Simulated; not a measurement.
# Na3SbF6: a trial structure relaxed, part 2 of 3

Aim: relax Na3SbF6 from this start, structure listed in a database for this formula (P-1, No. 2), and see where it ends.

DFT PBE, scalar-relativistic, plane waves, PAW.

## 3. Full relaxation

input.yaml

```yaml
crystal:
  lattice:
    - [4.9106317184, 0.0, 0.0]
    - [-0.0166397934, 6.216017886, 0.0]
    - [-2.0122272202, -2.2690975877, 5.7183616242]
  atoms:
    - { symbol: Na, position: [0.5, 0.5, 0.0] }
    - { symbol: Na, position: [0.0, 0.0, 0.5] }
    - { symbol: Na, position: [0.0, 0.5, 0.5] }
    - { symbol: Sb, position: [0.0, 0.0, 0.0] }
    - { symbol: F, position: [0.256481, 0.2012, 0.377938] }
    - { symbol: F, position: [0.743519, 0.7988, 0.622062] }
    - { symbol: F, position: [0.292766, 0.764972, 0.860441] }
    - { symbol: F, position: [0.707234, 0.235028, 0.139559] }
    - { symbol: F, position: [0.084063, 0.259104, 0.848666] }
    - { symbol: F, position: [0.915937, 0.740896, 0.151334] }
basis:
  ecutwfc: 420
kpoints:
  mp_grid: { grid: [6, 4, 4] }
hamiltonian:
  xc: pbe
scf:
  occupations: { method: gaussian, width: 0.02 }
output:
  forces: true
  stress: true
  eigenvalues: true
  write_density: true
  write_potential: true
  elf: true
  volumetric_format: npy
relax:
  adjacent_minimum: "off"
  f_tol: 0.01
  max_steps: 80
  cell: { stress_tol: 0.05 }
```

Command:

```
$ dft run input.yaml --threads 1 --pin off --max-ram 2560MiB --backend cpu --events-out ev --progress --plain --runs-dir out
```

The log of the run:

```text
Warning: RAYON_NUM_THREADS=1 ignored (pool sized by the plan → 1); use --threads N
[... 10 set-up lines as earlier in the session ...]
Crystal: 10 atoms, lattice volume = 174.551 Å³
Basis set: ecut = 420 eV, 3435 PW (Γ), exchange–correlation on 72×90×90 points (8 copies of the dense FFT grid, shifted against one another)
Bands: 52, of which v1, the nominal top of the filled ones, is band 42 counted from 1 (41 counted from 0)
[... 2 set-up lines as earlier in the session ...]
k-points: 52 of 96
[... 10 set-up lines as earlier in the session ...]
SCF iter   1: F=—  HF=-15801.748146 eV  |F-HF|=—  |Δ(HF+E_count)|=         —  Δρ=1.62e-3  dr2=3.18e-3  ethr=1.77e-3  ⟨swp⟩=6.9  Hψ=11350  notcnv=0  defer=10
preconditioner: auto → Resta (q_TF=auto, 2.415 Å⁻¹)  ε∞=2.4  [insulator: Δε(μ)=3.691 eV  Ē_g=21.027 eV  σ=0.020 eV  W_gap=1.00  n_scr=40 (ndim 8)  ℏωp=24.8 eV  f_vac=0.297  D(μ)=0.00/eV (n_scr^D=0)  ε∞_Penn≈2.4]
SCF iter   2: F=—  HF=-15801.746581 eV  |F-HF|=—  |Δ(HF+E_count)|=   1.56e-3  Δρ=8.41e-4  dr2=8.06e-4  ethr=3.79e-6  ⟨swp⟩=2.0  Hψ=5623  notcnv=0  defer=203
SCF iter   3: F=—  HF=-15801.746893 eV  |F-HF|=—  |Δ(HF+E_count)|=   3.12e-4  Δρ=4.75e-4  dr2=2.52e-4  ethr=9.60e-7  ⟨swp⟩=2.0  Hψ=4067  notcnv=0  defer=203
SCF iter   4: F=—  HF=-15801.746892 eV  |F-HF|=—  |Δ(HF+E_count)|=   8.49e-7  Δρ=8.52e-5  dr2=1.19e-5  ethr=3.00e-7  ⟨swp⟩=2.0  Hψ=3661  notcnv=0  defer=203
SCF iter   5: F=—  HF=-15801.746903 eV  |F-HF|=—  |Δ(HF+E_count)|=   1.03e-5  Δρ=4.83e-5  dr2=2.82e-6  ethr=1.42e-8  ⟨swp⟩=2.0  Hψ=4529  notcnv=0  defer=203
SCF iter   6: F=—  HF=-15801.746903 eV  |F-HF|=—  |Δ(HF+E_count)|=   2.53e-8  Δρ=1.95e-5  dr2=3.98e-7  ethr=3.36e-9  ⟨swp⟩=2.0  Hψ=4529  notcnv=0  defer=203
SCF iter   7: F=—  HF=-15801.746903 eV  |F-HF|=—  |Δ(HF+E_count)|=   1.27e-7  Δρ=1.38e-5  dr2=2.19e-7  ethr=1.19e-10  ⟨swp⟩=15.7  Hψ=20446  notcnv=0
SCF iter   8: F=-15801.746903 eV  HF=-15801.746903 eV  |F-HF|=1.62e-9  |Δ(HF+E_count)|=   1.00e-8  Δρ=1.39e-6  dr2=2.55e-9  ethr=1.19e-10  ⟨swp⟩=7.0  Hψ=17088  notcnv=0
SCF 1 converged in 8 iterations: F = -15801.746903 eV  dr2 = 2.55e-9
relax step   1: F+E_penalty+E_count = -15801.74690290 eV  Δ(F+E_penalty+E_count) = +0.000e0 eV  max|allowed force component| = 4.980e-2 eV/Å  Δτ_max = 0.0000 Å  P = +0.327 GPa  Ω = 174.551 Å³  (8 SCF iters, dr2 threshold 1.00e-7 eV, accepted)
[... from here on, the SCF cycles and remarks between the steps are left out, and one step in 2 is shown ...]
relax step   2: F+E_penalty+E_count = -15801.75045484 eV  Δ(F+E_penalty+E_count) = -3.552e-3 eV  max|allowed force component| = 4.934e-2 eV/Å  Δτ_max = 0.0171 Å  P = -0.044 GPa  Ω = 176.102 Å³  energy of the carried Pulay correction = -4.047e-3 eV  (5 SCF iters, dr2 threshold 1.00e-6 eV, accepted)
relax step   4: F+E_penalty+E_count = -15801.75860684 eV  Δ(F+E_penalty+E_count) = -2.263e-3 eV  max|allowed force component| = 3.488e-2 eV/Å  Δτ_max = 0.0468 Å  P = -0.252 GPa  Ω = 179.669 Å³  energy of the carried Pulay correction = -1.322e-2 eV  (6 SCF iters, dr2 threshold 6.86e-7 eV, accepted)
relax step   6: F+E_penalty+E_count = -15801.76167918 eV  Δ(F+E_penalty+E_count) = -3.072e-3 eV  max|allowed force component| = 1.634e-3 eV/Å  Δτ_max = 0.0075 Å  P = +0.008 GPa  Ω = 178.926 Å³  energy of the carried Pulay correction = -1.133e-2 eV  (9 SCF iters, accepted)
relax step   8: F+E_penalty+E_count = -15801.78983068 eV  Δ(F+E_penalty+E_count) = -3.225e-3 eV  max|allowed force component| = 7.799e-3 eV/Å  Δτ_max = 0.0509 Å  P = +0.119 GPa  Ω = 181.390 Å³  energy of the carried Pulay correction = -6.658e-3 eV  (6 SCF iters, dr2 threshold 9.40e-7 eV, accepted)
relax step  10: F+E_penalty+E_count = -15801.78415745 eV  Δ(F+E_penalty+E_count) = -5.150e-4 eV  max|allowed force component| = 5.081e-3 eV/Å  Δτ_max = 0.0062 Å  P = +0.006 GPa  Ω = 184.211 Å³  energy of the carried Pulay correction = -1.537e-2 eV  (6 SCF iters, dr2 threshold 2.48e-8 eV, accepted)
relax step  12: F+E_penalty+E_count = -15801.77903729 eV  Δ(F+E_penalty+E_count) = +3.320e-3 eV  max|allowed force component| = 4.166e-3 eV/Å  Δτ_max = 0.0173 Å  P = +0.012 GPa  Ω = 185.836 Å³  energy of the carried Pulay correction = -2.103e-2 eV  (9 SCF iters, accepted)
relax step  14: F+E_penalty+E_count = -15801.80375524 eV  Δ(F+E_penalty+E_count) = +2.266e-3 eV  max|allowed force component| = 2.904e-3 eV/Å  Δτ_max = 0.0456 Å  P = +0.055 GPa  Ω = 188.095 Å³  energy of the carried Pulay correction = -5.925e-3 eV  (7 SCF iters, dr2 threshold 2.21e-7 eV, accepted)
relax step  16: F+E_penalty+E_count = -15801.79422495 eV  Δ(F+E_penalty+E_count) = -1.421e-3 eV  max|allowed force component| = 3.249e-3 eV/Å  Δτ_max = 0.0055 Å  P = -0.000 GPa  Ω = 191.751 Å³  energy of the carried Pulay correction = -1.696e-2 eV  (6 SCF iters, dr2 threshold 2.21e-8 eV, accepted)
relax step  18: F+E_penalty+E_count = -15801.81141279 eV  Δ(F+E_penalty+E_count) = +2.914e-3 eV  max|allowed force component| = 3.783e-3 eV/Å  Δτ_max = 0.0378 Å  P = +0.031 GPa  Ω = 193.641 Å³  energy of the carried Pulay correction = -4.805e-3 eV  (7 SCF iters, dr2 threshold 7.86e-8 eV, accepted)
relax step  20: F+E_penalty+E_count = -15801.80431365 eV  Δ(F+E_penalty+E_count) = -1.792e-3 eV  max|allowed force component| = 5.195e-3 eV/Å  Δτ_max = 0.0051 Å  P = -0.008 GPa  Ω = 196.529 Å³  energy of the carried Pulay correction = -1.296e-2 eV  (7 SCF iters, dr2 threshold 1.51e-8 eV, accepted)
relax step  22: F+E_penalty+E_count = -15801.81665737 eV  Δ(F+E_penalty+E_count) = +2.647e-3 eV  max|allowed force component| = 3.409e-3 eV/Å  Δτ_max = 0.0326 Å  P = +0.026 GPa  Ω = 198.129 Å³  energy of the carried Pulay correction = -3.972e-3 eV  (7 SCF iters, dr2 threshold 3.70e-8 eV, accepted)
relax step  24: F+E_penalty+E_count = -15801.80939125 eV  Δ(F+E_penalty+E_count) = -1.176e-3 eV  max|allowed force component| = 1.582e-2 eV/Å  Δτ_max = 0.0193 Å  P = -0.007 GPa  Ω = 201.085 Å³  energy of the carried Pulay correction = -1.202e-2 eV  (7 SCF iters, dr2 threshold 3.81e-8 eV, accepted)
relax step  26: F+E_penalty+E_count = -15801.80956429 eV  Δ(F+E_penalty+E_count) = +5.842e-4 eV  max|allowed force component| = 1.996e-3 eV/Å  Δτ_max = 0.0119 Å  P = -0.008 GPa  Ω = 201.169 Å³  energy of the carried Pulay correction = -1.224e-2 eV  (8 SCF iters, accepted)
relax step  28: F+E_penalty+E_count = -15801.81778613 eV  Δ(F+E_penalty+E_count) = +5.869e-3 eV  max|allowed force component| = 2.512e-2 eV/Å  Δτ_max = 0.0836 Å  P = -0.117 GPa  Ω = 204.048 Å³  energy of the carried Pulay correction = -7.115e-3 eV  (8 SCF iters, dr2 threshold 4.08e-8 eV, accepted)
relax step  30: F+E_penalty+E_count = -15801.81874027 eV  Δ(F+E_penalty+E_count) = +4.739e-4 eV  max|allowed force component| = 2.768e-3 eV/Å  Δτ_max = 0.0193 Å  P = -0.003 GPa  Ω = 203.837 Å³  energy of the carried Pulay correction = -6.606e-3 eV  (9 SCF iters, accepted)
relax step  32: F+E_penalty+E_count = -15801.82331549 eV  Δ(F+E_penalty+E_count) = +3.065e-3 eV  max|allowed force component| = 7.077e-3 eV/Å  Δτ_max = 0.0732 Å  P = -0.060 GPa  Ω = 205.393 Å³  energy of the carried Pulay correction = -3.704e-3 eV  (8 SCF iters, dr2 threshold 1.69e-8 eV, accepted)
relax step  34: F+E_penalty+E_count = -15801.82746830 eV  Δ(F+E_penalty+E_count) = -2.678e-3 eV  max|allowed force component| = 6.395e-3 eV/Å  Δτ_max = 0.0000 Å  P = +0.036 GPa  Ω = 204.813 Å³  stress off target by 7.52e-2 GPa  SCF on the basis re-selected at this cell (its energy is not comparable with the rows above)  (8 SCF iters)
relax step  36: F+E_penalty+E_count = -15801.82805799 eV  Δ(F+E_penalty+E_count) = -1.822e-3 eV  max|allowed force component| = 6.121e-3 eV/Å  Δτ_max = 0.0000 Å  P = +0.025 GPa  Ω = 205.485 Å³  stress off target by 6.31e-2 GPa  SCF on the basis re-selected at this cell (its energy is not comparable with the rows above)  (7 SCF iters)
relax step  38: F+E_penalty+E_count = -15801.82739192 eV  Δ(F+E_penalty+E_count) = +6.661e-4 eV  max|allowed force component| = 7.140e-4 eV/Å  Δτ_max = 0.0076 Å  P = +0.002 GPa  Ω = 205.876 Å³  energy of the carried Pulay correction = -9.177e-4 eV  (9 SCF iters, accepted)
relax step  39: F+E_penalty+E_count = -15801.82838944 eV  Δ(F+E_penalty+E_count) = -9.975e-4 eV  max|allowed force component| = 7.112e-4 eV/Å  Δτ_max = 0.0000 Å  P = +0.005 GPa  Ω = 205.876 Å³  stress off target by 3.56e-2 GPa  SCF on the basis re-selected at this cell (its energy is not comparable with the rows above)  (7 SCF iters)
[... 1 line left out ...]
WARN: The input density's exchange-correlation potential varies sharply where the density is thin. Do not read a vacuum level from v_tot or v_xc, or from such a field of the output density. On a cell that repeats whose density bears no net charge and no dipole along the vacuum's axis use v_es (v_loc + v_h of the components); under efield.dipole_correction with no amplitude use v_es + v_field, which holds any external_charges[].barrier, or the levels of the report's work_function block, which leave it out; under a non-zero efield.amplitude the vacuum is tilted and has no level; on a cell that repeats and bears such a dipole with no correction it is tilted too, and efield.dipole_correction with no amplitude gives each side of its ramp a level where efield: is served; in a cell that repeats whose density bears a net charge (total_charge, or a fill off its count) it is curved and has none; of a slab under crystal.periodic whose density bears no net charge use v_es, which has a level on each side, short of where the two are joined; of another it falls or rises all the way out and has none; of a slab beside external_charges read slab_vacuum_level instead, which it has where they leave it neutral. The grid or the basis barely resolves most such structure, and the values can differ between equally converged runs; as a rule a tighter scf.convergence.dr2_threshold does not remove it. Where the density itself ripples (under the LDA too) a higher basis.ecutwfc lessens it. The files hold the spikes' plane waves up to the density's cutoff. Files: v_tot and the like, and their columns of v_z.tsv (output.write_potential); v_xc and the like, and their columns of v_comp_z.tsv (output.write_potential_components); where files of the output density stand in their place, no point of their own thin density is over the threshold below, and this is of outcome.potential() and, of a run that writes arrays (npy), the arrays of these names. Measured: with its Gaussian average of σ = 0.25 Å subtracted twice, the exchange-correlation potential is over 0.1 eV at 46 of the grid points where the equally averaged density (valence and model cores) is under 1e-3 e/Å³, and 1.08 eV at the most among them, at an averaged density of 9.1e-4 e/Å³. See output.write_potential in the manual, Limitations
SCF converged after 7 iterations
Free energy (F): -15801.828389 eV
Harris-Foulkes:  -15801.828389 eV  (|F-HF|=1.64e-11)
Internal energy: -15801.828389 eV  (E = F + TS)
E sigma→0 (E₀):  -15801.828389 eV
Fermi energy:    2.555673 eV
--- Per-component energies (eV) ---
  E_band       = -1286.015427
  E_kinetic    = 1807.536630
  E_local      = -11396.656978  (includes V_loc(G=0)·N_el)
  E_nonlocal   = 1145.709795
  E_hartree    = 4511.255840
  E_xc         = -736.622286
  E_vxc        = -862.769200  (∫ρ·V_xc dr)
  E_paw        = -6563.390843  (= ΣΔE_a)
  E_vpaw       = -1002.358838  (= ΣTr[D̂ρ^β])
  E_aug_tail   = 0.012010  (compensation charges beyond the density's cutoff)
  E_ewald      = -4569.672557
  E_smearing   = -0.000000  (= −TS)
  E_closure    = -0.000000  (closes the sum)
  Σ components = -15801.828389   (vs F -15801.828389, Δ=0.00e0)
--- Forces (eV/Å), atoms counted from 1 ---
  atom   1  Na     0.00000000     0.00000000     0.00000000
  atom   2  Na     0.00000000     0.00000000     0.00000000
  atom   3  Na     0.00000000     0.00000000     0.00000000
  atom   4  Sb     0.00000000     0.00000000     0.00000000
  atom   5  F     -0.00056185    -0.00003755     0.00030141
  atom   6  F      0.00056185     0.00003755    -0.00030141
  atom   7  F     -0.00020544     0.00045754     0.00071123
  atom   8  F      0.00020544    -0.00045754    -0.00071123
  atom   9  F     -0.00032495    -0.00021867     0.00070266
  atom  10  F      0.00032495     0.00021867    -0.00070266
  max |Σ_I F_I| component: 0.00e0 eV/Å
--- Stress (GPa, compression-positive) ---
        0.033120       0.000060      -0.011676
        0.000060       0.001469      -0.002271
       -0.011676      -0.002271      -0.018427
  P = ⅓ Tr σ = 0.0054 GPa (0.054 kbar)
--- Band table (eV; the first three rows and the last of 52) ---
[... 4 lines left out ...]
--- Relaxed structure (30 steps of the walk, 28 accepted, 9 SCFs on fresh bases) ---
  F+E_penalty+E_count = -15801.82838944 eV   max|allowed force component| = 7.112e-4 eV/Å   (the final SCF, on the basis selected at the relaxed cell)
  cell:  # Å, volume = 205.8759 Å³
    - [5.330510728050407, 0.014524051045738381, 0.20674359484656873]
    - [0.0003223951493475617, 6.6555121122486405, -0.5031521071089956]
    - [-1.950242083729969, -2.897725339152507, 5.946065617817535]
  atoms:
    - { symbol: Na, position: [0.49999999999999994, 0.5, -1.3877787807814457e-17] }
    - { symbol: Na, position: [-2.7755575615628914e-17, -5.551115123125783e-17, 0.5] }
    - { symbol: Na, position: [0.0, 0.5, 0.5] }
    - { symbol: Sb, position: [0.0, 0.0, 0.0] }
    - { symbol: F, position: [0.2135364225225615, 0.19091494587359353, 0.381793554208315] }
    - { symbol: F, position: [0.7864635774774386, 0.8090850541264063, 0.618206445791685] }
    - { symbol: F, position: [0.20563408776070122, 0.691007105767948, 0.8763578432247121] }
    - { symbol: F, position: [0.7943659122392989, 0.3089928942320519, 0.12364215677528795] }
    - { symbol: F, position: [0.20627552053440396, 0.18482453866375015, 0.876244334693321] }
    - { symbol: F, position: [0.7937244794655957, 0.81517546133625, 0.12375566530667938] }
```

It took 21 min on 1 thread of Arm Neoverse V1, shared host; peak memory 0.73 GiB.

Step by step:

```csv
step,energy from step 1 (eV/cell),largest force component (eV/Å),pressure (GPa),volume (Å³)
1,0.0000,0.0498,0.33,174.55
2,-0.0036,0.0493,-0.04,176.10
3,-0.0094,0.0678,-0.40,178.94
4,-0.0117,0.0349,-0.25,179.67
5,-0.0148,0.0446,0.20,178.20
6,-0.0148,0.0016,0.01,178.93
7,-0.0397,0.0019,0.25,178.93
8,-0.0429,0.0078,0.12,181.39
9,-0.0367,0.0126,-0.01,184.21
10,-0.0373,0.0051,0.01,184.21
11,-0.0355,0.0022,0.01,184.85
12,-0.0321,0.0042,0.01,185.84
13,-0.0591,0.0040,0.11,185.84
14,-0.0569,0.0029,0.06,188.09
15,-0.0459,0.0148,-0.06,192.11
16,-0.0473,0.0032,0.00,191.75
17,-0.0674,0.0036,0.06,191.75
18,-0.0645,0.0038,0.03,193.64
19,-0.0556,0.0149,-0.06,197.05
20,-0.0574,0.0052,-0.01,196.53
21,-0.0724,0.0055,0.04,196.53
22,-0.0698,0.0034,0.03,198.13
23,-0.0613,0.0178,-0.08,201.42
24,-0.0625,0.0158,-0.01,201.08
25,-0.0632,0.0015,0.00,200.96
26,-0.0627,0.0020,-0.01,201.17
27,-0.0768,0.0020,0.03,201.17
28,-0.0709,0.0251,-0.12,204.05
29,-0.0723,0.0058,0.01,203.61
30,-0.0718,0.0028,0.00,203.84
31,-0.0795,0.0028,0.02,203.84
32,-0.0764,0.0071,-0.06,205.39
33,-0.0779,0.0064,0.03,204.81
34,-0.0806,0.0064,0.04,204.81
35,-0.0793,0.0061,0.02,205.49
36,-0.0812,0.0061,0.02,205.49
37,-0.0783,0.0358,-0.04,206.25
38,-0.0805,0.0007,0.00,205.88
39,-0.0815,0.0007,0.01,205.88
```

Step 1 is the start. Steps 7, 13, 17, 21, 27, 31, 34, 36 and more each repeat the geometry before them on a plane-wave basis chosen anew, so the energy can jump there without any move. Steps 5, 37 were tried and not accepted. The walk judges its steps with a correction for the finite basis (Pulay term) that this column leaves out, so accepted steps can climb here and lower ones be refused.

|  | before | after | change |
| --- | --- | --- | --- |
| a (Å) | 4.911 | 5.335 | +8.6 % |
| b (Å) | 6.216 | 6.675 | +7.4 % |
| c (Å) | 6.473 | 6.896 | +6.5 % |
| α (°) | 110.47 | 118.95 | +7.7 % |
| β (°) | 108.11 | 104.50 | -3.3 % |
| γ (°) | 90.15 | 90.01 | -0.2 % |
| volume (Å³/atom) | 17.46 | 20.59 | +17.9 % |
| shortest distance (Å) | 2.175 | 2.222 | +2.1 % |
| space group (0.01 Å) | P-1 | C2/m | changed |

Forces and stress were held to the start's 2 operations: a distortion of lower symmetry was not tested.

The maps below are laid out on this run's own conventional cell (a, b, c = 12.069, 6.675, 5.335 Å).

Density in a lattice plane of the grid's cell (edges 12.07 and 5.33 Å, at 0.000 of the third edge), which holds Na and Sb and F.

Values in e/Å³, 6 rows by 12 columns:
```
 0.81  0.09  0.01  0.00  0.00  0.00  0.01  0.02  0.01  0.69  7.47  0.37
 0.03  0.02  0.00  0.00  0.00  0.00  0.23  0.04  0.02  0.64  0.84  0.04
 0.01  0.00  0.01  0.02  0.00  0.09 20.75  0.09  0.00  0.02  0.01  0.00
 0.03  0.04  0.84  0.64  0.02  0.04  0.23  0.00  0.00  0.00  0.00  0.02
 0.81  0.37  7.47  0.69  0.01  0.02  0.01  0.00  0.00  0.00  0.01  0.09
22.98  0.49  0.17  0.04  0.01  0.01 -0.01  0.01  0.01  0.04  0.17  0.49
```
Columns run along the first of these edges and rows up along the second, over one cell in 12 and 6 even steps from the bottom left corner. Atoms in the plane (fractional): Na at (0.50, 0.50), Sb at (0.00, 0.00), F at (0.81, 0.79), F at (0.19, 0.21).

ELF in the same plane.

Values, 6 rows by 12 columns:
```
0.37 0.11 0.01 0.00 0.00 0.00 0.01 0.01 0.01 0.72 0.69 0.24
0.06 0.01 0.00 0.00 0.00 0.00 0.24 0.02 0.03 0.72 0.75 0.07
0.00 0.00 0.07 0.20 0.01 0.19 0.15 0.19 0.01 0.20 0.07 0.00
0.06 0.07 0.75 0.72 0.03 0.02 0.24 0.00 0.00 0.00 0.00 0.01
0.37 0.24 0.69 0.72 0.01 0.01 0.01 0.00 0.00 0.00 0.01 0.11
0.00 0.30 0.38 0.11 0.00 0.00 0.00 0.00 0.00 0.11 0.38 0.30
```
Columns run along the first of these edges and rows up along the second, over one cell in 12 and 6 even steps from the bottom left corner. Atoms in the plane (fractional): Na at (0.50, 0.50), Sb at (0.00, 0.00), F at (0.81, 0.79), F at (0.19, 0.21).

Both are smooth fields of the valence electrons: close to the nuclei they are not physical.

Maxima of ELF outside the ion cores: 0.83 in the shell around F, 0.6 Å from F.

## 4. Second relaxation

input.yaml

```yaml
crystal:
  lattice:
    - [5.3305107281, 0.014524051, 0.2067435948]
    - [0.0003223951, 6.6555121122, -0.5031521071]
    - [-1.9502420837, -2.8977253392, 5.9460656178]
  atoms:
    - { symbol: Na, position: [0.5, 0.5, 0.0] }
    - { symbol: Na, position: [0.0, 0.0, 0.5] }
    - { symbol: Na, position: [0.0, 0.5, 0.5] }
    - { symbol: Sb, position: [0.0, 0.0, 0.0] }
    - { symbol: F, position: [0.2135364225, 0.1909149459, 0.3817935542] }
    - { symbol: F, position: [0.7864635775, 0.8090850541, 0.6182064458] }
    - { symbol: F, position: [0.2056340878, 0.6910071058, 0.8763578432] }
    - { symbol: F, position: [0.7943659122, 0.3089928942, 0.1236421568] }
    - { symbol: F, position: [0.2062755205, 0.1848245387, 0.8762443347] }
    - { symbol: F, position: [0.7937244795, 0.8151754613, 0.1237556653] }
basis:
  ecutwfc: 420
kpoints:
  mp_grid: { grid: [6, 4, 4] }
hamiltonian:
  xc: pbe
scf:
  occupations: { method: gaussian, width: 0.02 }
output:
  forces: true
  stress: true
  eigenvalues: true
relax:
  adjacent_minimum: "off"
  f_tol: 0.01
  max_steps: 80
  cell: { stress_tol: 0.05 }
```

Command:

```
$ dft run input.yaml --threads 1 --pin off --max-ram 2560MiB --backend cpu --events-out ev --progress --plain --runs-dir out
```

The log of the run, shortened:

```text
Warning: RAYON_NUM_THREADS=1 ignored (pool sized by the plan → 1); use --threads N
[...]
[... 5 set-up lines as earlier in the session ...]
[...]
Crystal: 10 atoms, lattice volume = 205.876 Å³
[...]
    - { symbol: Sb, position: [0.0, 0.0, 0.0] }
    - { symbol: F, position: [0.2135364225, 0.1909149459, 0.38179355420000005] }
    - { symbol: F, position: [0.7864635775, 0.8090850541000001, 0.6182064458000001] }
    - { symbol: F, position: [0.20563408780000003, 0.6910071058000001, 0.8763578432000002] }
    - { symbol: F, position: [0.7943659121999999, 0.3089928942000001, 0.12364215680000004] }
    - { symbol: F, position: [0.20627552050000006, 0.18482453870000004, 0.8762443347000002] }
    - { symbol: F, position: [0.7937244795, 0.8151754613000002, 0.12375566530000003] }
```

Run time: 61 s. Hardware: 1 thread of Arm Neoverse V1, shared host; peak memory 0.67 GiB.

Relaxation path:

```
step  energy from step 1 (eV/cell)  largest force component (eV/Å)  pressure (GPa)  volume (Å³)
   1                        0.0000                          0.0007            0.01       205.88
   2                        0.0000                          0.0007            0.01       205.88
```

Step 1 is the start. Step 2 repeats the geometry before it on a plane-wave basis chosen anew for that cell, so its energy need not be comparable with the rows above.

Lengths and angles in the start's conventional setting:

|  | before | after | change |
| --- | --- | --- | --- |
| a (Å) | 12.069 | 12.069 | 0.0 % |
| b (Å) | 6.675 | 6.675 | 0.0 % |
| c (Å) | 5.335 | 5.335 | 0.0 % |
| volume (Å³/atom) | 20.59 | 20.59 | 0.0 % |
| shortest distance (Å) | 2.222 | 2.222 | 0.0 % |
| space group (0.01 Å) | C2/m | C2/m | same |

[end of part 2 of 3]
